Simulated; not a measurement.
# TbO: what a guessed cell relaxes into, part 3 of 3

Where does this trial cell of TbO go when cell and atoms are let free?

DFT PBE, scalar-relativistic, plane waves, PAW; 4f electrons in the core of a trivalent norm-conserving potential.

**5. Final relaxation**

The end of the coarse run is made exact in the group found at a tolerance of 0.06 Å and reduced to its primitive cell.

input.yaml

```yaml
crystal:
  lattice:
    - [3.2965948997, 0.0, 0.0]
    - [-1.6482974499, 2.8549349292, 0.0]
    - [0.0, 0.0, 3.1069526341]
  atoms:
    - { symbol: Tb, position: [0.6666666667, 0.3333333333, 0.0] }
    - { symbol: O, position: [0.0, 0.0, 0.5] }
basis:
  ecutwfc: 690
kpoints:
  mp_grid: { grid: [18, 18, 18] }
hamiltonian:
  xc: pbe
  pseudopotentials:
    kind: paw
    paw: { Tb: "pseudopotentials/pbe/nc/lanthanide_3plus/Tb.nc.paw" }
scf:
  occupations: { method: gaussian, width: 0.1 }
output:
  forces: true
  stress: true
  eigenvalues: true
  write_density: true
  write_potential: true
  elf: true
  volumetric_format: npy
relax:
  adjacent_minimum: "off"
  f_tol: 0.01
  max_steps: 80
  cell: { stress_tol: 0.05 }
```

Run with:

```
> dft run input.yaml --threads 1 --pin off --max-ram 2560MiB --backend cpu --events-out ev --progress --plain --runs-dir out
```

The program printed:

```text
Warning: RAYON_NUM_THREADS=1 ignored (pool sized by the plan → 1); use --threads N
Tb: read from a norm-conserving record beside PAW files; such a site has no one-centre terms, and under a hybrid no exact exchange with its core (scaled_semilocal), whatever hamiltonian.pseudopotentials.frozen_core_exchange says
Engine: dft, aarch64-unknown-linux-gnu
Pseudopotentials: kind: paw
Pseudopotential: Tb, nc, valence charge 11, recommended cutoff 680.284656 eV (normal), <dir>
Pseudopotential: O, paw, valence charge 6, recommended cutoff 420 eV (normal), O.paw
Functional definition: PBE
  parameter kappa = 0.804
  parameter beta = 0.06672455060314922
  exchange = pbe_x(kappa = kappa, mu = beta*pi^2/3)
  correlation = pbe_c(beta = beta)
Crystal: 2 atoms, lattice volume = 29.241 Å³
Basis set: ecut = 690 eV, 1183 PW (Γ), exchange–correlation on 60×60×54 points (8 copies of the dense FFT grid, shifted against one another)
Bands: 13, of which v1, the nominal top of the filled ones, is band 9 counted from 1 (8 counted from 0)
Symmetry: 12 space group operations
Space group: P-6m2 (ITA 187), of the structure as read, at distance tolerance 3.1e-5 Å
k-points: 370 of 5832 (time reversal used)
Non-local potential: Tb, projectors of the file, l = 0: 2, l = 1: 2, l = 2: 2, l = 3: 1
Non-local potential: O, projectors of the file, l = 0: 2, l = 1: 2, l = 2: 1
PAW form: soft (Blöchl's): semilocal exchange-correlation on the pseudo side does not see the compensation charge
PAW one-centre angular grid: O, 110 points (default); XC on 64 Gauss nodes
Initial density: superposition of atomic densities (chi_scale 0.1, normalization cell)
Initial wavefunctions: pseudopotential atomic-orbital guess
Functional: x = pbe(κ = 0.804, μ = 0.2195149727645171), c = pbe(β = 0.06672455060314922)
SCF iter   1: F=—  HF=-1731.706164 eV  |F-HF|=—  |Δ(HF+E_count)|=         —  Δρ=1.21e-1  dr2=5.08e0  ethr=3.10e-3  ⟨swp⟩=6.8  Hψ=29746  notcnv=0
preconditioner: auto → none  [metal: Δε(μ)=0.008 eV  Ē_g=18.701 eV  σ=0.100 eV  W_gap=0.05  n_scr=8 (ndim 8)  ℏωp=26.6 eV  f_vac=0.000  D(μ)=1.24/eV (n_scr^D=8)  sad-step TF]
SCF iter   2: F=—  HF=-1730.849026 eV  |F-HF|=—  |Δ(HF+E_count)|=   8.57e-1  Δρ=6.51e-2  dr2=1.74e0  ethr=3.10e-3  ⟨swp⟩=2.2  Hψ=10569  notcnv=0  defer=68
SCF iter   3: F=—  HF=-1730.421142 eV  |F-HF|=—  |Δ(HF+E_count)|=   4.28e-1  Δρ=5.23e-3  dr2=4.54e-3  ethr=3.10e-3  ⟨swp⟩=3.2  Hψ=10294  notcnv=0  defer=68
SCF iter   4: F=—  HF=-1730.421525 eV  |F-HF|=—  |Δ(HF+E_count)|=   3.83e-4  Δρ=1.22e-3  dr2=5.20e-4  ethr=2.67e-5  ⟨swp⟩=2.8  Hψ=11026  notcnv=0  defer=66
SCF iter   5: F=—  HF=-1730.421486 eV  |F-HF|=—  |Δ(HF+E_count)|=   3.88e-5  Δρ=1.55e-4  dr2=4.85e-6  ethr=3.06e-6  ⟨swp⟩=2.4  Hψ=6186  notcnv=0  defer=66
SCF iter   6: F=—  HF=-1730.421472 eV  |F-HF|=—  |Δ(HF+E_count)|=   1.36e-5  Δρ=2.76e-5  dr2=1.96e-7  ethr=2.86e-8  ⟨swp⟩=2.8  Hψ=7959  notcnv=0  defer=66
SCF iter   7: F=-1730.421472 eV  HF=-1730.421472 eV  |F-HF|=1.52e-9  |Δ(HF+E_count)|=   6.50e-9  Δρ=3.54e-6  dr2=3.38e-9  ethr=5.88e-10  ⟨swp⟩=11.8  Hψ=35966  notcnv=0
SCF 1 converged in 7 iterations: F = -1730.421472 eV  dr2 = 3.38e-9
relax step   1: F+E_penalty+E_count = -1730.42147242 eV  Δ(F+E_penalty+E_count) = +0.000e0 eV  max|allowed force component| = 3.701e-17 eV/Å  Δτ_max = 0.0000 Å  P = +0.025 GPa  Ω = 29.241 Å³  (7 SCF iters, dr2 threshold 1.00e-7 eV, accepted)
Crystal: 2 atoms, lattice volume = 29.139 Å³
Initial density: handed on by an earlier stage of this run
Initial wavefunctions: those handed on with the density
iter 1 solved again at ethr=1.03e-5 eV; its pass at ethr=3.10e-3 eV (dr2=1.75e-3 eV) is discarded
SCF iter   1: F=—  HF=-1730.420821 eV  |F-HF|=—  |Δ(HF+E_count)|=         —  Δρ=2.38e-3  dr2=1.66e-3  ethr=1.03e-5  ⟨swp⟩=2.4  Hψ=39209  notcnv=0
preconditioner: auto → none  [metal: Δε(μ)=0.010 eV  Ē_g=17.915 eV  σ=0.100 eV  W_gap=0.06  n_scr=8 (ndim 8)  ℏωp=26.6 eV  f_vac=0.000  D(μ)=1.80/eV (n_scr^D=20)]
SCF iter   2: F=—  HF=-1730.420441 eV  |F-HF|=—  |Δ(HF+E_count)|=   3.80e-4  Δρ=9.18e-4  dr2=1.72e-4  ethr=9.79e-6  ⟨swp⟩=1.3  Hψ=5463  notcnv=0
SCF iter   3: F=—  HF=-1730.420423 eV  |F-HF|=—  |Δ(HF+E_count)|=   1.81e-5  Δρ=1.94e-4  dr2=4.28e-6  ethr=1.01e-6  ⟨swp⟩=2.2  Hψ=7657  notcnv=0
SCF iter   4: F=—  HF=-1730.420426 eV  |F-HF|=—  |Δ(HF+E_count)|=   2.89e-6  Δρ=3.46e-5  dr2=3.95e-7  ethr=2.52e-8  ⟨swp⟩=2.2  Hψ=7983  notcnv=0
iter 5 did not close the SCF: its close was put off for the readings that it lacked (scf_convergence_deferred on its scf_iter line)
SCF iter   5: F=-1730.420426 eV  HF=-1730.420426 eV  |F-HF|=2.61e-9  |Δ(HF+E_count)|=   8.68e-8  Δρ=6.14e-6  dr2=7.63e-9  ethr=2.33e-9  ⟨swp⟩=2.3  Hψ=8086  notcnv=0
SCF iter   6: F=-1730.420426 eV  HF=-1730.420426 eV  |F-HF|=1.14e-9  |Δ(HF+E_count)|=  2.23e-10  Δρ=2.55e-6  dr2=1.65e-9  ethr=4.49e-11  ⟨swp⟩=7.0  Hψ=32613  notcnv=0
SCF 2 converged in 6 iterations: F = -1730.420426 eV  dr2 = 1.65e-9
relax step   2: F+E_penalty+E_count = -1730.42042556 eV  Δ(F+E_penalty+E_count) = +1.047e-3 eV  max|allowed force component| = 3.701e-17 eV/Å  Δτ_max = 0.0000 Å  P = +0.313 GPa  Ω = 29.139 Å³  energy of the carried Pulay correction = +6.960e-6 eV  (6 SCF iters, dr2 threshold 2.00e-7 eV, rejected (line search))
Crystal: 2 atoms, lattice volume = 29.244 Å³
Basis set: ecut = 690 eV, 1207 PW (Γ), exchange–correlation on 60×60×54 points (8 copies of the dense FFT grid, shifted against one another)
iter 1 solved again at ethr=3.36e-6 eV; its pass at ethr=3.10e-3 eV (dr2=5.71e-4 eV) is discarded
SCF iter   1: F=—  HF=-1730.422518 eV  |F-HF|=—  |Δ(HF+E_count)|=         —  Δρ=1.40e-3  dr2=5.72e-4  ethr=3.36e-6  ⟨swp⟩=2.3  Hψ=38805  notcnv=0
preconditioner: auto → none  [metal: Δε(μ)=0.003 eV  Ē_g=17.915 eV  σ=0.100 eV  W_gap=0.02  n_scr=8 (ndim 8)  ℏωp=26.6 eV  f_vac=0.000  D(μ)=1.69/eV (n_scr^D=20)]
SCF iter   2: F=—  HF=-1730.422391 eV  |F-HF|=—  |Δ(HF+E_count)|=   1.27e-4  Δρ=5.20e-4  dr2=5.35e-5  ethr=3.36e-6  ⟨swp⟩=1.2  Hψ=5313  notcnv=0
SCF iter   3: F=—  HF=-1730.422375 eV  |F-HF|=—  |Δ(HF+E_count)|=   1.57e-5  Δρ=1.24e-4  dr2=1.90e-6  ethr=3.15e-7  ⟨swp⟩=2.2  Hψ=7594  notcnv=0
SCF iter   4: F=—  HF=-1730.422375 eV  |F-HF|=—  |Δ(HF+E_count)|=   1.12e-8  Δρ=3.01e-5  dr2=3.11e-7  ethr=1.12e-8  ⟨swp⟩=2.2  Hψ=7978  notcnv=0
SCF iter   5: F=—  HF=-1730.422375 eV  |F-HF|=—  |Δ(HF+E_count)|=   1.17e-7  Δρ=4.94e-6  dr2=6.24e-9  ethr=1.83e-9  ⟨swp⟩=2.3  Hψ=7970  notcnv=0
SCF iter   6: F=—  HF=-1730.422375 eV  |F-HF|=—  |Δ(HF+E_count)|=   1.24e-9  Δρ=1.16e-6  dr2=3.19e-10  ethr=3.67e-11  ⟨swp⟩=2.1  Hψ=7960  notcnv=0
SCF iter   7: F=-1730.422375 eV  HF=-1730.422375 eV  |F-HF|=1.36e-12  |Δ(HF+E_count)|=  8.55e-11  Δρ=1.04e-7  dr2=2.46e-12  ethr=1.00e-12  ⟨swp⟩=7.6  Hψ=26198  notcnv=0
SCF 3 converged in 7 iterations: F = -1730.422375 eV  dr2 = 2.46e-12
relax step   3: F+E_penalty+E_count = -1730.42237518 eV  Δ(F+E_penalty+E_count) = -9.028e-4 eV  max|allowed force component| = 2.776e-17 eV/Å  Δτ_max = 0.0000 Å  P = -0.068 GPa  Ω = 29.244 Å³  energy of the carried Pulay correction = -6.463e-7 eV  (7 SCF iters, accepted)
Crystal: 2 atoms, lattice volume = 29.220 Å³
iter 1 solved again at ethr=1.49e-8 eV; its pass at ethr=3.10e-3 eV (dr2=2.53e-6 eV) is discarded
SCF iter   1: F=—  HF=-1730.422404 eV  |F-HF|=—  |Δ(HF+E_count)|=         —  Δρ=8.60e-5  dr2=2.30e-6  ethr=1.49e-8  ⟨swp⟩=2.2  Hψ=34731  notcnv=0
preconditioner: auto → none  [metal: Δε(μ)=0.008 eV  Ē_g=17.915 eV  σ=0.100 eV  W_gap=0.04  n_scr=8 (ndim 8)  ℏωp=26.6 eV  f_vac=0.000  D(μ)=1.70/eV (n_scr^D=20)]
SCF iter   2: F=—  HF=-1730.422379 eV  |F-HF|=—  |Δ(HF+E_count)|=   2.42e-5  Δρ=2.55e-5  dr2=2.36e-7  ethr=1.36e-8  ⟨swp⟩=2.0  Hψ=5477  notcnv=0
iter 3 did not close the SCF: its close was put off for the readings that it lacked (scf_convergence_deferred on its scf_iter line)
SCF iter   3: F=-1730.422379 eV  HF=-1730.422379 eV  |F-HF|=1.75e-9  |Δ(HF+E_count)|=   5.07e-9  Δρ=5.58e-6  dr2=4.85e-9  ethr=1.39e-9  ⟨swp⟩=2.2  Hψ=6412  notcnv=0
iter 4 did not close the SCF: its close was put off for the readings that it lacked (scf_convergence_deferred on its scf_iter line)
SCF iter   4: F=-1730.422379 eV  HF=-1730.422379 eV  |F-HF|=2.95e-10  |Δ(HF+E_count)|=   2.42e-9  Δρ=1.30e-6  dr2=4.08e-10  ethr=2.86e-11  ⟨swp⟩=2.4  Hψ=7173  notcnv=0
iter 5 did not close the SCF: its close was put off for the readings that it lacked (scf_convergence_deferred on its scf_iter line)
SCF iter   5: F=-1730.422379 eV  HF=-1730.422379 eV  |F-HF|=0.00e0  |Δ(HF+E_count)|=  6.96e-11  Δρ=1.16e-7  dr2=2.17e-12  ethr=2.40e-12  ⟨swp⟩=2.3  Hψ=6862  notcnv=0
SCF iter   6: F=-1730.422379 eV  HF=-1730.422379 eV  |F-HF|=4.55e-13  |Δ(HF+E_count)|=  1.36e-12  Δρ=4.60e-8  dr2=4.56e-13  ethr=1.00e-12  ⟨swp⟩=5.4  Hψ=23719  notcnv=0
SCF 4 converged in 6 iterations: F = -1730.422379 eV  dr2 = 4.56e-13
relax step   4: F+E_penalty+E_count = -1730.42237941 eV  Δ(F+E_penalty+E_count) = -4.226e-6 eV  max|allowed force component| = 4.626e-17 eV/Å  Δτ_max = 0.0000 Å  P = +0.036 GPa  Ω = 29.220 Å³  energy of the carried Pulay correction = +1.226e-6 eV  (6 SCF iters, accepted)
Initial wavefunctions: pseudopotential atomic-orbital guess (no wavefunctions were taken with the density)
iter 1 solved again at ethr=3.83e-8 eV; its pass at ethr=3.10e-3 eV (dr2=6.50e-6 eV) is discarded
SCF iter   1: F=—  HF=-1730.422399 eV  |F-HF|=—  |Δ(HF+E_count)|=         —  Δρ=4.05e-5  dr2=6.52e-9  ethr=3.83e-8  ⟨swp⟩=4.1  Hψ=47110  notcnv=0
SCF iter   2: F=—  HF=-1730.422379 eV  |F-HF|=—  |Δ(HF+E_count)|=   2.03e-5  Δρ=2.03e-5  dr2=1.64e-9  ethr=3.83e-11  ⟨swp⟩=2.6  Hψ=8414  notcnv=0
SCF iter   3: F=—  HF=-1730.422380 eV  |F-HF|=—  |Δ(HF+E_count)|=   1.12e-6  Δρ=7.62e-7  dr2=6.31e-11  ethr=9.64e-12  ⟨swp⟩=2.4  Hψ=7550  notcnv=0
iter 4 did not close the SCF: its close was put off for the readings that it lacked (scf_convergence_deferred on its scf_iter line)
SCF iter   4: F=-1730.422380 eV  HF=-1730.422380 eV  |F-HF|=0.00e0  |Δ(HF+E_count)|=  7.15e-10  Δρ=1.99e-7  dr2=4.20e-12  ethr=1.00e-12  ⟨swp⟩=1.7  Hψ=6591  notcnv=0
iter 5 did not close the SCF: its close was put off for the readings that it lacked (scf_convergence_deferred on its scf_iter line)
SCF iter   5: F=-1730.422380 eV  HF=-1730.422380 eV  |F-HF|=0.00e0  |Δ(HF+E_count)|=  6.82e-13  Δρ=8.30e-8  dr2=6.31e-13  ethr=1.00e-12  ⟨swp⟩=1.0  Hψ=4810  notcnv=0
iter 6 did not close the SCF: its close was put off for the readings that it lacked (scf_convergence_deferred on its scf_iter line)
SCF iter   6: F=-1730.422380 eV  HF=-1730.422380 eV  |F-HF|=0.00e0  |Δ(HF+E_count)|=  2.27e-13  Δρ=2.71e-8  dr2=6.00e-14  ethr=1.00e-12  ⟨swp⟩=1.0  Hψ=4822  notcnv=0
iter 7 did not close the SCF: its close was put off for the readings that it lacked (scf_convergence_deferred on its scf_iter line)
SCF iter   7: F=-1730.422380 eV  HF=-1730.422380 eV  |F-HF|=0.00e0  |Δ(HF+E_count)|=  2.27e-13  Δρ=6.49e-9  dr2=3.66e-15  ethr=1.00e-12  ⟨swp⟩=1.1  Hψ=4849  notcnv=0
SCF iter   8: F=-1730.422380 eV  HF=-1730.422380 eV  |F-HF|=4.55e-13  |Δ(HF+E_count)|=  4.55e-13  Δρ=3.00e-10  dr2=1.49e-17  ethr=1.00e-12  ⟨swp⟩=3.9  Hψ=20291  notcnv=0
SCF 5 converged in 8 iterations: F = -1730.422380 eV  dr2 = 1.49e-17
relax step   5: F+E_penalty+E_count = -1730.42237982 eV  Δ(F+E_penalty+E_count) = -4.050e-7 eV  max|allowed force component| = 1.850e-17 eV/Å  Δτ_max = 0.0000 Å  P = +0.036 GPa  Ω = 29.220 Å³  stress off target by 3.67e-2 GPa  SCF on the basis re-selected at this cell (its energy is not comparable with the rows above)  (8 SCF iters)
basis re-selected at this cell: Δ(F+E_penalty+E_count) = -4.050e-7 eV, ΔP = +0.000 GPa vs the last step (what re-selecting the basis moved, of the pressure what is left beyond the Pulay correction that the steps carried, after the strain that the cell walked since its last selection, with what the two solves' SCF thresholds leave and, on support functions, any second-order correction that the steps lacked; it is no measure of the basis error at this ecutwfc). This SCF's stress stands 3.67e-2 GPa from its target on what of the cell is left free (relax.cell.stress_tol is 5.00e-2 GPa) and its largest allowed force component is 1.85e-17 eV/Å (relax.f_tol is 1.00e-2 eV/Å): within both
SCF converged after 8 iterations
Free energy (F): -1730.422380 eV
Harris-Foulkes:  -1730.422380 eV  (|F-HF|=4.55e-13)
Internal energy: -1730.413855 eV  (E = F + TS)
E sigma→0 (E₀):  -1730.418118 eV
Entropy (-TS):   -0.008525 eV (-4.262 meV/atom)
Fermi energy:    14.849808 eV
--- Per-component energies (eV) ---
  E_band       = -51.197890
  E_kinetic    = 460.242794
  E_local      = -690.987274  (includes V_loc(G=0)·N_el)
  E_nonlocal   = 79.668871
  E_hartree    = 215.050962
  E_xc         = -369.625815
  E_vxc        = -294.904495  (∫ρ·V_xc dr)
  E_paw        = -157.770453  (= ΣΔE_a)
  E_vpaw       = -35.319982  (= ΣTr[D̂ρ^β])
  E_aug_tail   = 0.000273  (compensation charges beyond the density's cutoff)
  E_ewald      = -1266.993213
  E_smearing   = -0.008525  (= −TS)
  E_closure    = -0.000000  (closes the sum)
  Σ components = -1730.422380   (vs F -1730.422380, Δ=0.00e0)
--- Forces (eV/Å), atoms counted from 1 ---
  atom   1  Tb    -0.00000000     0.00000000     0.00000000
  atom   2  O     -0.00000000     0.00000000     0.00000000
  max |Σ_I F_I| component: 1.11e-16 eV/Å
--- Stress (GPa, compression-positive) ---
        0.036283      -0.000000       0.000000
       -0.000000       0.036283       0.000000
        0.000000       0.000000       0.036703
  P = ⅓ Tr σ = 0.0364 GPa (0.364 kbar)
--- Band table (eV; the first three rows and the last of 370) ---
  k-point 0: bands = ["-31.4521", "-7.7149", "-7.7149", "-7.6859", "-5.1299", "9.7742", "9.7742", "10.5973", "12.7650", "14.7741", "18.2534", "18.2534", "21.0230"]
  k-point 1: bands = ["-31.4486", "-7.7819", "-7.7107", "-7.7107", "-5.0459", "9.7834", "9.7834", "10.4169", "12.9459", "14.9012", "18.1576", "18.1576", "20.9919"]
  k-point 2: bands = ["-31.4387", "-8.0301", "-7.6985", "-7.6985", "-4.8309", "9.8093", "9.8093", "9.9916", "13.3854", "15.2664", "17.9076", "17.9076", "20.8768"]
  k-point 369: bands = ["-31.2007", "-8.7162", "-8.4720", "-8.3738", "-4.7790", "7.7031", "9.0151", "10.3887", "16.2171", "18.4538", "19.4635", "20.9213", "21.5288"]
--- Relaxed structure (4 steps of the walk, 3 accepted, 1 SCFs on fresh bases) ---
  F+E_penalty+E_count = -1730.42237982 eV   max|allowed force component| = 1.850e-17 eV/Å   (the final SCF, on the basis selected at the relaxed cell)
  cell:  # Å, volume = 29.2200 Å³
    - [3.2861936478544362, 2.8776463556030187e-11, 0.0]
    - [-1.643096823952139, 2.845927180782607, 0.0]
    - [0.0, 0.0, 3.1243781668006054]
  atoms:
    - { symbol: Tb, position: [0.6666666666666666, 0.33333333333333337, 0.0] }
    - { symbol: O, position: [-2.7755575615628914e-17, 2.023790375981414e-34, 0.5] }
```

Wall time 3.5 min (1 thread of Arm Neoverse V1, shared host); peak memory 0.65 GiB.

Relaxation path:

| step | energy from step 1 (eV/cell) | largest force component (eV/Å) | pressure (GPa) | volume (Å³) |
| --- | --- | --- | --- | --- |
| 1 | 0.0000 | 0.0000 | 0.03 | 29.24 |
| 2 | 0.0010 | 0.0000 | 0.31 | 29.14 |
| 3 | -0.0009 | 0.0000 | -0.07 | 29.24 |
| 4 | -0.0009 | 0.0000 | 0.04 | 29.22 |
| 5 | -0.0009 | 0.0000 | 0.04 | 29.22 |

Step 1 is the start. Step 5 repeats the geometry before it on a plane-wave basis chosen anew for that cell, so its energy need not be comparable with the rows above. Step 2 was tried and not accepted.

|  | before | after | change |
| --- | --- | --- | --- |
| a (Å) | 3.297 | 3.286 | -0.3 % |
| b (Å) | 3.297 | 3.286 | -0.3 % |
| c (Å) | 3.107 | 3.124 | +0.6 % |
| volume (Å³/atom) | 14.62 | 14.61 | -0.1 % |
| shortest distance (Å) | 2.457 | 2.458 | 0.0 % |
| space group (0.01 Å) | P-6m2 | P-6m2 | same |

The run keeps the 12 symmetry operations of the start, so it could not have lowered the symmetry.

Density in a lattice plane of the grid's cell (edges 3.29 and 3.12 Å, at 0.000 of the third edge), which holds O.

Ten even steps from ' ' (0.09 e/Å³) to '@' (7.60 e/Å³):
```
                                                
                                                
                                                
                                                
                                                
::::....                                  ....::
====--::..                              ..::--==
##**++--::..                          ..::--++**
@@%%**==::..                          ..::==**%%
@@@@##++--..                          ..--++##@@
@@%%**==::..                          ..::==**%%
##**++--::..                          ..::--++**
====--::..                              ..::--==
::::....                                  ....::
                                                
                                                
                                                
                                                
                                                
                                                
```
Columns run along the first of these edges and rows up along the second, over one cell in 24 and 20 even steps from the bottom left corner. Atoms in the plane (fractional): O at (1.00, 0.50).

ELF in the same plane.

Ten even steps from '0' (0.04) to '9' (0.81):
```
110000123577776532100001
221100012456665421000112
443211001234443210011234
776532100112221100123567
998864200000000000246889
999986421000000012468999
999998642000000024689999
788999863100000136899988
457999874200000247899975
246899975200000257999864
457999874200000247899975
788999863100000136899988
999998642000000024689999
999986421000000012468999
998864200000000000246889
776532100112221100123567
443211001234443210011234
221100012456665421000112
110000123577776532100001
000000124678887642100000
```
Columns run along the first of these edges and rows up along the second, over one cell in 24 and 20 even steps from the bottom left corner. Atoms in the plane (fractional): O at (1.00, 0.50).

Both are smooth fields of the valence electrons: close to the nuclei they are not physical.

The highest ELF values outside the cores: 0.83 in the shell around O, 0.7 Å from O; 0.56 between the atoms, 1.8 Å from Tb.

**6. Summary of results**

The summary covers parts 1 to 3. Changes of volume or cell count from the first structure of part 1.

| quantity | value |
| --- | --- |
| symmetry at the end (tolerance 0.05 Å) | space group P-6m2 (No. 187) |
| conventional cell | a = 3.286 Å, b = 3.286 Å, c = 3.124 Å, α = 90.00°, β = 90.00°, γ = 120.00° |
| volume | 14.61 Å³/atom |
| energy over the elements (uncorrected; H, N, O, F and Cl as molecules) | -2.50 eV/atom |
| gap on the mesh | none (metal) |

**Reading.** The space group P-6m2 (No. 187) is kept, and the volume per atom shrinks by 34.7 % from the first guess. A negative formation energy is needed for stability but isn't enough; other structures and compounds were not set against it here. No finished test with a distortion of lower symmetry is shown, so the end may be a saddle point. Spin-orbit coupling is left out for Tb. Spin polarisation is off in the runs that give these values; a magnetic solution could lie lower. The lanthanide's 4f electrons sit in the core of its potential, so it is trivalent by construction and shows no f bands or moments.

